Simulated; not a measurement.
**K3ScF6 from KF and ScF3: reaction energy in Python**

A script is to give a reaction energy; the system is K3ScF6 from KF and ScF3.

A COD entry behind a cell of this session may itself be a prediction, so a difference from it is no test against experiment.

Program: an electronic-structure code, driven from Python. Level of theory: DFT PBEsol, plane waves, PAW. These are calculated values, not measurements.

## (1) The structure

K3ScF6 Fm-3m: The structure is cubic, space group Fm-3m (No. 225). Conventional cell: a = 8.953 Å, b = 8.953 Å, c = 8.953 Å, α = 90.00°, β = 90.00°, γ = 90.00°. K (site symmetry -43m) is surrounded by 12 F at 3.17 Å. Around K (site symmetry m-3m) lie 6 F at 2.47 Å. Sc (site symmetry m-3m) is surrounded by 6 F at 2.01 Å. Only part of the 4 independent sites is listed.

KF Fm-3m: Symmetry: Fm-3m, No. 225, cubic system. The conventional cell has a = 5.344 Å, b = 5.344 Å, c = 5.344 Å, α = 90.00°, β = 90.00°, γ = 90.00°. K (site symmetry m-3m) is surrounded by 6 F at 2.67 Å. F (site symmetry m-3m) is surrounded by 6 K at 2.67 Å.

ScF3 R-3c: It takes space group R-3c (No. 167, trigonal). The conventional cell has a = 5.244 Å, b = 5.244 Å, c = 14.109 Å, α = 90.00°, β = 90.00°, γ = 120.00°. Sc (site symmetry -3) has 6 F at 1.99 Å as nearest neighbours. F (site symmetry 2) is surrounded by 2 Sc at 1.99 Å.

The script reads k3scf6_k3scf6_fm_3m.vasp:

```text
K3ScF6
1.0
   0.00000000    4.47663281    4.47663281
   4.47663281    0.00000000    4.47663281
   4.47663281    4.47663281    0.00000000
K Sc F
3 1 6
Direct
   0.75000000    0.75000000    0.75000000
   0.25000000    0.25000000    0.25000000
   0.50000000    0.50000000    0.50000000
   0.00000000    0.00000000    0.00000000
   0.77542989    0.22457011    0.22457011
   0.22457011    0.22457011    0.77542989
   0.22457011    0.77542989    0.77542989
   0.22457011    0.77542989    0.22457011
   0.77542989    0.22457011    0.77542989
   0.77542989    0.77542989    0.22457011
```

k3scf6_kf_fm_3m.cif, read by the script:

```cif
data_KF
_cell_length_a 3.778567
_cell_length_b 3.778567
_cell_length_c 3.778567
_cell_angle_alpha 60.00000
_cell_angle_beta 60.00000
_cell_angle_gamma 60.00000
_symmetry_space_group_name_H-M 'P 1'
_symmetry_Int_Tables_number 1
loop_
_symmetry_equiv_pos_as_xyz
'x, y, z'
loop_
_atom_site_label
_atom_site_type_symbol
_atom_site_fract_x
_atom_site_fract_y
_atom_site_fract_z
K1 K    0.000000    0.000000    0.000000
F2 F    0.500000    0.500000    0.500000
```

Input file k3scf6_scf3_r_3c.vasp:

```text
ScF3
1.0
   2.62222450    1.51394202    4.70307383
  -2.62222450    1.51394202    4.70307383
   0.00000000   -3.02788404    4.70307383
Sc F
2 6
Direct
   0.00000000    0.00000000    0.00000000
   0.50000000    0.50000000    0.50000000
   0.85230000    0.25000000    0.64770000
   0.64770000    0.85230000    0.25000000
   0.25000000    0.64770000    0.85230000
   0.14770000    0.75000000    0.35230000
   0.35230000    0.14770000    0.75000000
   0.75000000    0.35230000    0.14770000
```

## (2) The script

Input file k3scf6_reaction.py:

```python
from collections import Counter

import dft as az
from ase.io import read
import numpy as np


def solve(name, crystal):
    calc = (
        crystal.calculation()
        .functional(az.Functional.PBESOL)
        .mixing("broyden")
        .scf(tolerance=1e-06, max_iterations=100)
        .basis(39 * az.Ry, xc_grid=1)
        .kpoints(spacing=0.4)
        .occupations("fixed")
        .stress()
    )
    calc = calc.relax(force_tolerance=0.02, fix_cell=["shape"])
    return calc.run(threads=1, backend="cpu")


def counts(outcome):
    return Counter(site.symbol for site in outcome.lattice.sites)


def volume_per_atom(outcome):
    return abs(np.linalg.det(outcome.lattice.cell_ang)) / len(outcome.lattice.sites)

phases = {}
atoms = read("k3scf6_k3scf6_fm_3m.vasp", format="vasp")
k3scf6_fm_3m = az.Crystal.from_ase(atoms)
phases["K3ScF6 Fm-3m"] = k3scf6_fm_3m
atoms = read("k3scf6_kf_fm_3m.cif")
kf_fm_3m = az.Crystal.from_ase(atoms)
phases["KF Fm-3m"] = kf_fm_3m
atoms = read("k3scf6_scf3_r_3c.vasp", format="vasp")
scf3_r_3c = az.Crystal.from_ase(atoms)
phases["ScF3 R-3c"] = scf3_r_3c

done = {}
for name, crystal in phases.items():
    done[name] = solve(name, crystal)
    print(f"{name}: {done[name].report['free_energy_ev']:.4f} eV, {len(done[name].lattice.sites)} atoms")

elements = sorted(counts(done["K3ScF6 Fm-3m"]))
matrix = np.array([[counts(done[name])[e] for name in ("KF Fm-3m", "ScF3 R-3c")] for e in elements], float)
x = np.linalg.lstsq(matrix, [counts(done["K3ScF6 Fm-3m"])[e] for e in elements], rcond=None)[0]
energy = done["K3ScF6 Fm-3m"].report["free_energy_ev"] - sum(k * done[name].report["free_energy_ev"] for k, name in zip(x, ("KF Fm-3m", "ScF3 R-3c")))
n = len(done["K3ScF6 Fm-3m"].lattice.sites)
before = sum(k * len(done[name].lattice.sites) * volume_per_atom(done[name]) for k, name in zip(x, ("KF Fm-3m", "ScF3 R-3c"))) / n
print(f"{x[0]:.3f} cells of KF Fm-3m + {x[1]:.3f} cells of ScF3 R-3c -> 1 cell of K3ScF6 Fm-3m")
print(f"reaction energy {1000 * energy / n:+.1f} meV/atom ({96.4853 * energy / n:+.2f} kJ per mole of atoms)")
print(f"volume per atom {before:.3f} -> {volume_per_atom(done['K3ScF6 Fm-3m']):.3f} A^3")
```

## (3) The calls as engine input

The engine receives this input (first run):

```yaml
crystal:
  lattice:
    - [0.0, 4.47663281, 4.47663281]
    - [4.47663281, 0.0, 4.47663281]
    - [4.47663281, 4.47663281, 0.0]
  atoms:
    - { symbol: K, position: [0.75, 0.75, 0.75] }
    - { symbol: K, position: [0.25, 0.25, 0.25] }
    - { symbol: K, position: [0.5, 0.5, 0.5] }
    - { symbol: Sc, position: [0.0, 0.0, 0.0] }
    - { symbol: F, position: [0.77542989, 0.22457011000000002, 0.22457011000000002] }
    - { symbol: F, position: [0.22457011000000002, 0.22457011000000002, 0.77542989] }
    - { symbol: F, position: [0.22457011000000007, 0.77542989, 0.77542989] }
    - { symbol: F, position: [0.22457011000000002, 0.77542989, 0.22457011000000002] }
    - { symbol: F, position: [0.77542989, 0.22457011000000007, 0.77542989] }
    - { symbol: F, position: [0.77542989, 0.77542989, 0.22457011000000007] }
basis:
  ecutwfc: 530.622031796766
  xc_grid: 1
kpoints:
  mp_grid:
    kspacing: 0.4
hamiltonian:
  xc: pbesol
scf:
  max_iter: 100
  convergence:
    dr2_threshold: 1.0e-06
  mixing:
    algorithm: broyden
  occupations:
    method: fixed
relax:
  f_tol: 0.02
  cell:
    fix: [shape]
output:
  stress: true
```

## (4) The run

Launch:

```sh
$ python k3scf6_reaction.py
```

The program printed, shortened:

```text
DeckWarning: scf.convergence.dr2_threshold = 1e-6 eV is looser than this run's default, which is 1e-7 eV or tighter. The error in the forces grows as the threshold's square root, so leave the key out unless less accurate forces are enough
[...]
K3ScF6 Fm-3m: -11478.0625 eV, 10 atoms
[...]
KF Fm-3m: -2319.1109 eV, 2 atoms
[...]
ScF3 R-3c: -9040.3516 eV, 8 atoms
3.000 cells of KF Fm-3m + 0.500 cells of ScF3 R-3c -> 1 cell of K3ScF6 Fm-3m
reaction energy -55.4 meV/atom (-5.35 kJ per mole of atoms)
volume per atom 17.304 -> 17.887 A^3
```

(Warnings from the package without file and line, shortened.)

Wall time 25 s (1 thread of Intel Xeon Platinum 8559C (Emerald Rapids), shared host); peak memory 0.63 GiB.

## (5) Inputs of later runs

The engine's inputs for the other runs:

Run 2, against run 1:

```diff
@@ -3,3 +3,3 @@
-    - [0.0, 4.47663281, 4.47663281]
-    - [4.47663281, 0.0, 4.47663281]
-    - [4.47663281, 4.47663281, 0.0]
+    - [3.778567, 0.0, 0.0]
+    - [1.8892835000000003, 3.2723350119015544, 0.0]
+    - [1.8892835000000003, 1.0907783373005184, 3.0851870363063343]
@@ -7,10 +7,2 @@
-    - { symbol: K, position: [0.75, 0.75, 0.75] }
-    - { symbol: K, position: [0.25, 0.25, 0.25] }
-    - { symbol: K, position: [0.5, 0.5, 0.5] }
-    - { symbol: Sc, position: [0.0, 0.0, 0.0] }
-    - { symbol: F, position: [0.77542989, 0.22457011000000002, 0.22457011000000002] }
-    - { symbol: F, position: [0.22457011000000002, 0.22457011000000002, 0.77542989] }
-    - { symbol: F, position: [0.22457011000000007, 0.77542989, 0.77542989] }
-    - { symbol: F, position: [0.22457011000000002, 0.77542989, 0.22457011000000002] }
-    - { symbol: F, position: [0.77542989, 0.22457011000000007, 0.77542989] }
-    - { symbol: F, position: [0.77542989, 0.77542989, 0.22457011000000007] }
+    - { symbol: K, position: [0.0, 0.0, 0.0] }
+    - { symbol: F, position: [0.5, 0.5, 0.5] }
```

Run 3, against run 1:

```diff
@@ -3,3 +3,3 @@
-    - [0.0, 4.47663281, 4.47663281]
-    - [4.47663281, 0.0, 4.47663281]
-    - [4.47663281, 4.47663281, 0.0]
+    - [2.6222245, 1.51394202, 4.70307383]
+    - [-2.6222245, 1.51394202, 4.70307383]
+    - [0.0, -3.02788404, 4.70307383]
@@ -7,3 +6,0 @@
-    - { symbol: K, position: [0.75, 0.75, 0.75] }
-    - { symbol: K, position: [0.25, 0.25, 0.25] }
-    - { symbol: K, position: [0.5, 0.5, 0.5] }
@@ -11,6 +8,7 @@
-    - { symbol: F, position: [0.77542989, 0.22457011000000002, 0.22457011000000002] }
-    - { symbol: F, position: [0.22457011000000002, 0.22457011000000002, 0.77542989] }
-    - { symbol: F, position: [0.22457011000000007, 0.77542989, 0.77542989] }
-    - { symbol: F, position: [0.22457011000000002, 0.77542989, 0.22457011000000002] }
-    - { symbol: F, position: [0.77542989, 0.22457011000000007, 0.77542989] }
-    - { symbol: F, position: [0.77542989, 0.77542989, 0.22457011000000007] }
+    - { symbol: Sc, position: [0.49999999999999994, 0.49999999999999994, 0.49999999999999994] }
+    - { symbol: F, position: [0.8523, 0.24999999999999994, 0.6477] }
+    - { symbol: F, position: [0.6477, 0.8523, 0.24999999999999997] }
+    - { symbol: F, position: [0.24999999999999997, 0.6477, 0.8523] }
+    - { symbol: F, position: [0.14769999999999994, 0.75, 0.35229999999999995] }
+    - { symbol: F, position: [0.3523, 0.14770000000000003, 0.75] }
+    - { symbol: F, position: [0.75, 0.3522999999999999, 0.14769999999999997] }
```

Lines on the test bed's own set-up are left out of the output.

## (6) The engine's runs

One row for each of the 3 runs:

```csv
run,system,space group at the end,energy (eV/atom),final volume (Å³/atom),pressure (GPa),gap on the mesh (eV),SCF cycles in all,CPU time (s)
1,K3ScF6 (10 atoms),Fm-3m,-1147.8062,17.89,-0.02,6.28,16,8.5
2,KF (2 atoms),Fm-3m,-1159.5554,18.70,-0.04,6.14,11,0.83
3,ScF3 (8 atoms),R-3c,-1130.0439,15.21,-0.03,6.44,37,14
```

Totals carry meaning only in balanced differences at one level of theory.

## (7) Path of the relaxation of run 2

Step by step:

| step | E - E(step 1) (eV/cell) | largest force component (eV/Å) | pressure (GPa) | volume (Å³) |
| --- | --- | --- | --- | --- |
| 1 | 0.0000 | 0.0000 | -0.66 | 38.15 |
| 2 | -0.0017 | 0.0000 | -0.04 | 37.40 |
| 3 | -0.0016 | 0.0000 | -0.04 | 37.40 |

Step 1 is the start. Step 3 repeats the geometry before it on a plane-wave basis chosen anew for that cell, so its energy need not be comparable with the rows above.

Lengths and angles in the start's conventional setting:

|  | before | after | change |
| --- | --- | --- | --- |
| a (Å) | 5.344 | 5.309 | -0.7 % |
| b (Å) | 5.344 | 5.309 | -0.7 % |
| c (Å) | 5.344 | 5.309 | -0.7 % |
| volume (Å³/atom) | 19.07 | 18.70 | -2.0 % |
| shortest distance (Å) | 2.672 | 2.654 | -0.7 % |
| space group (0.01 Å) | Fm-3m | Fm-3m | same |

The run keeps the 48 symmetry operations of the start, so it could not have lowered the symmetry.

## (8) How the relaxation of run 3 went

Step by step:

| step | energy from step 1 (eV/cell) | largest force component (eV/Å) | pressure (GPa) | volume (Å³) |
| --- | --- | --- | --- | --- |
| 1 | 0.0000 | 0.1377 | 4.11 | 112.02 |
| 2 | -0.0473 | 0.0202 | 1.35 | 115.22 |
| 3 | -0.0580 | 0.0326 | -0.07 | 117.79 |
| 4 | -0.0647 | 0.0068 | 0.06 | 120.21 |
| 5 | -0.0655 | 0.0050 | -0.08 | 121.43 |
| 6 | -0.0656 | 0.0008 | -0.02 | 121.66 |
| 7 | -0.0665 | 0.0011 | -0.03 | 121.66 |

Step 1 is the start. Step 7 repeats the geometry before it on a plane-wave basis chosen anew for that cell, so its energy need not be comparable with the rows above.

Lengths and angles in the start's conventional setting:

|  | before | after | change |
| --- | --- | --- | --- |
| a (Å) | 5.244 | 5.391 | +2.8 % |
| b (Å) | 5.244 | 5.391 | +2.8 % |
| c (Å) | 14.109 | 14.503 | +2.8 % |
| volume (Å³/atom) | 14.00 | 15.21 | +8.6 % |
| shortest distance (Å) | 1.991 | 2.013 | +1.1 % |
| space group (0.01 Å) | R-3c | R-3c | same |

Forces and stress were held to the start's 12 operations: a distortion of lower symmetry was not tested.

## (9) Results

| quantity | value |
| --- | --- |
| reaction energy | -55.4 meV/atom |
| runs compared | 3 |
| energy against the phases it is made from | -55 meV/atom |

**Reading.** The reaction energy is -55.4 meV an atom, so the product lies below the reactants. The volume per atom goes from 17.304 to 17.887 Å³ (+3.4 %). In run 2, the volume shrank by 2.0 % over 1 move, and the space group stayed Fm-3m. In run 3, the volume grew by 8.6 % over 5 moves, and the space group stayed R-3c. What to keep in mind:
- No spin polarisation was allowed.
- Atoms and volume are relaxed with the cell's shape held, which in cells of lower than cubic symmetry can hide stresses and shift volumes.
- The reactants and the product are the structures named, not necessarily the lowest of each compound, so sign and change of volume hang on that choice. A semilocal functional's error on such energies is often 0.05 to 0.1 eV an atom, and 0.1 to 0.3 eV against gases such as O2 or F2. Whether this is the phase that is stable at ambient conditions was not tested.
